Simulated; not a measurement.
# C₃H₁₁HfNO₃: single points with varied inputs, part 2 of 2

Gaussian basis; the settings change from run to run. The steps go on from the part before.

## (8) r2SCANh/def2-SVPD

This run has D3(BJ) with three-body dispersion, relativity set to none, high accuracy, the search for lower states set to light.

in.yaml

```yaml
crystal:
  periodic: [false, false, false]
  atoms:
    - {symbol: C, position_ang: [2.278262, 0.139947, -0.800449]}
    - {symbol: C, position_ang: [1.353521, -0.358560, 0.300698]}
    - {symbol: N, position_ang: [-0.032609, -0.499503, -0.098712]}
    - {symbol: C, position_ang: [-0.278374, -1.597553, -1.001277]}
    - {symbol: Hf, position_ang: [-1.416623, 0.790782, 0.651516]}
    - {symbol: O, position_ang: [-0.579510, 2.545271, 0.686343]}
    - {symbol: O, position_ang: [-2.974424, 0.646370, -0.492664]}
    - {symbol: O, position_ang: [-1.882422, 0.289620, 2.474508]}
    - {symbol: H, position_ang: [1.946398, 1.116847, -1.159520]}
    - {symbol: H, position_ang: [3.301756, 0.238195, -0.429109]}
    - {symbol: H, position_ang: [2.299705, -0.547000, -1.649090]}
    - {symbol: H, position_ang: [1.727347, -1.319718, 0.688930]}
    - {symbol: H, position_ang: [1.410420, 0.344759, 1.142284]}
    - {symbol: H, position_ang: [0.042378, -2.556188, -0.565810]}
    - {symbol: H, position_ang: [0.243068, -1.483941, -1.961151]}
    - {symbol: H, position_ang: [-1.345222, -1.674265, -1.224717]}
    - {symbol: H, position_ang: [-0.450871, 3.414401, 1.050860]}
    - {symbol: H, position_ang: [-3.852501, 0.849055, -0.796690]}
    - {symbol: H, position_ang: [-1.790279, -0.338519, 3.184069]}
basis:
  gaussian: {orbitals: def2-SVPD}
hamiltonian: {xc: {name: r2SCANh}, dispersion: d3bjatm, pseudopotentials: {relativity: none}}
accuracy: high
scf: {lower_state_search: light}
output: {forces: true}
```

Started as:

```sh
> dft run in.yaml --threads 4 --pin off --events-out ev --progress --plain --max-ram 41984MiB --backend cuda --devices 0, --max-vram 37GiB
```

The log of the run, cut to the lines that bear on the results:

```text
Functional definition: r2SCANh
  name "r2SCANh"
  cite "Bursch, Neugebauer, Ehlert & Grimme, J. Chem. Phys. 156, 134105 (2022) doi:10.1063/5.0086040"
  cite "Furness, Kaplan, Ning, Perdew & Sun, J. Phys. Chem. Lett. 11, 8208 (2020) doi:10.1021/acs.jpclett.0c02405"
  cite "Furness, Kaplan, Ning, Perdew & Sun, J. Phys. Chem. Lett. 11, 9248 (2020) doi:10.1021/acs.jpclett.0c03077"
  parent r2scan
[...]
5504 factors; integrals over basis functions are off by at most 7.8e-9 eV
[...]
mean field -12220.69890757 eV, -449.1024013661 hartree, gradient 6.3e-8 eV, S^2 0.000000; 0 other end points of the search recorded, 0 dependent functions left out
[...]
reference -12220.69890927 eV, -449.1024014283 hartree; 36, 36 occupied and 236, 236 virtual orbitals, 5504 factors
Total energy: -12220.83992524 eV, -449.1075836699 hartree
[...]
Atom 9 at     3.301756     0.238195    -0.429109 Å, force     0.162079     0.011680     0.062315 eV/Å
Atom 10 at     2.299705    -0.547000    -1.649090 Å, force     0.002637    -0.114479    -0.132266 eV/Å
Atom 11 at     1.727347    -1.319718     0.688930 Å, force     0.059552    -0.162080     0.076466 eV/Å
Atom 12 at     1.410420     0.344759     1.142284 Å, force     0.005266     0.114292     0.147954 eV/Å
Atom 13 at     0.042378    -2.556188    -0.565810 Å, force     0.052309    -0.145217     0.069340 eV/Å
Atom 14 at     0.243068    -1.483941    -1.961151 Å, force     0.088296     0.022069    -0.159777 eV/Å
Atom 15 at    -1.345222    -1.674265    -1.224717 Å, force    -0.171353    -0.019690    -0.042763 eV/Å
Atom 16 at    -0.450871     3.414401     1.050860 Å, force     0.043225     0.117839     0.005828 eV/Å
Atom 17 at    -3.852501     0.849055    -0.796690 Å, force    -0.097848    -0.005307    -0.065292 eV/Å
Atom 18 at    -1.790279    -0.338519     3.184069 Å, force    -0.023042    -0.047660     0.124805 eV/Å
Dipole moment:    -0.024831    -0.006865     0.100008 e Å
```

It took 7.5 s on 1 × H100 (card shared with other runs) with 4 threads of AMD EPYC 7R13, shared host; peak host memory 1.6 GiB.

Largest force 0.244 eV/Å, dipole 0.50 D.

## (9) wB97M-V/def2-SVP

Options: a point charge of -1.00 e beside it.

Edit in.yaml of step 8 so:

```diff
@@ -23,6 +23,3 @@
 basis:
-  gaussian: {orbitals: def2-SVPD}
-hamiltonian: {xc: {name: r2SCANh}, dispersion: d3bjatm, pseudopotentials: {relativity: none}}
-accuracy: high
-scf: {lower_state_search: light}
-output: {forces: true}
+  gaussian: {orbitals: def2-SVP, point_charges: [{charge: -1.00, position_ang: [8.040, 0.706, 0.642]}]}
+hamiltonian: {xc: {name: wB97M-V}}
```

Started as:

```sh
> dft run in.yaml --threads 4 --pin off --events-out ev --progress --plain --max-ram 41984MiB --backend cpu
```

The log of the run, cut to the lines that bear on the results:

```text
Functional definition: wB97M-V
  name "wB97M-V"
  cite "Mardirossian & Head-Gordon, J. Chem. Phys. 144, 214110 (2016) doi:10.1063/1.4952647"
  cite "Becke, J. Chem. Phys. 107, 8554 (1997) doi:10.1063/1.475007"
  cite "Vydrov & Van Voorhis, J. Chem. Phys. 133, 244103 (2010) doi:10.1063/1.3521275"
  # Of w^i u^j: cxij and so on, Table III.
[...]
  gx(w, u) = 1 - cx + cx01*u + cx10*w
  gss(w, u) = css00 + css04*u^4 + css10*w + css20*w^2 + css43*w^4*u^3
  gos(w, u) = cos00 + cos10*w + (cos20 + cos21*u)*w^2 + (cos60 + cos61*u)*w^6
[...]
      + integral(e_c_pw_mod_opposite_spin*gos(b97_w_opposite, b97_u_opposite)) + vv10(b, c)
2030 factors; their error is unknown
492 factors; integrals over basis functions are off by at most 7.6e-6 eV
[...]
mean field -12219.43833083 eV, -449.0560760254 hartree, gradient 5.9e-5 eV, S^2 0.000000; 0 other end points of the search recorded, 0 dependent functions left out
reference -12219.43843274 eV, -449.0560797705 hartree; 36, 36 occupied and 149, 149 virtual orbitals, 2030 factors
Total energy: -12219.43843274 eV, -449.0560797705 hartree
```

Run time: 9.6 s. Hardware: 4 threads of AMD EPYC 7R13, shared host; peak memory 1.1 GiB.

## (10) The runs in one table

```
             level  charge  multiplicity               geometry  functions  energy (eV)   time
    PBE/def2-TZVPD       0             1                relaxed        410   -12227.422  4.6 s
  HSE06/def2-mTZVP       0             1  relaxed, point charge        217   -12224.290  3.7 s
     MP2/def2-SVPD       0             1                 shaken        272   -12189.871  5.5 s
PBE-QIDH/def2-TZVP       0             1                 shaken        323   -12196.426  8.5 s
  SVWN5/def2-mTZVP       0             1                relaxed        217   -12148.194   16 s
  LC-wPBE/def2-SVP       0             1                relaxed        185   -12220.463   23 s
 r2SCANh/def2-SVPD       0             1                relaxed        272   -12220.840  7.5 s
  wB97M-V/def2-SVP       0             1  relaxed, point charge        185   -12219.438  9.6 s
```

## (11) Outcome

What follows sums up all 2 parts.

```
                                         quantity                    value
                                             runs                        8
                                         quickest  HSE06/def2-mTZVP, 3.7 s
                                          slowest   LC-wPBE/def2-SVP, 23 s
spread of total energies, same state and geometry                  79.2 eV
                  dipole, same state and geometry           0.50 to 0.77 D
```

What this shows: Run time spans a factor of 6, from HSE06/def2-mTZVP to LC-wPBE/def2-SVP. The jobs differ in tasks and options as well as level. The totals spread over 79 eV; they can't be compared across methods or bases. At the PBE0-D4/def2-TZVP geometry and in the same state, the sound runs without point charges leave forces up to 1.05 eV/Å (SVWN5/def2-mTZVP), against 43.5 eV/Å where the atoms were moved. At that geometry and state the dipole changes by 54 % between the lowest and highest value.
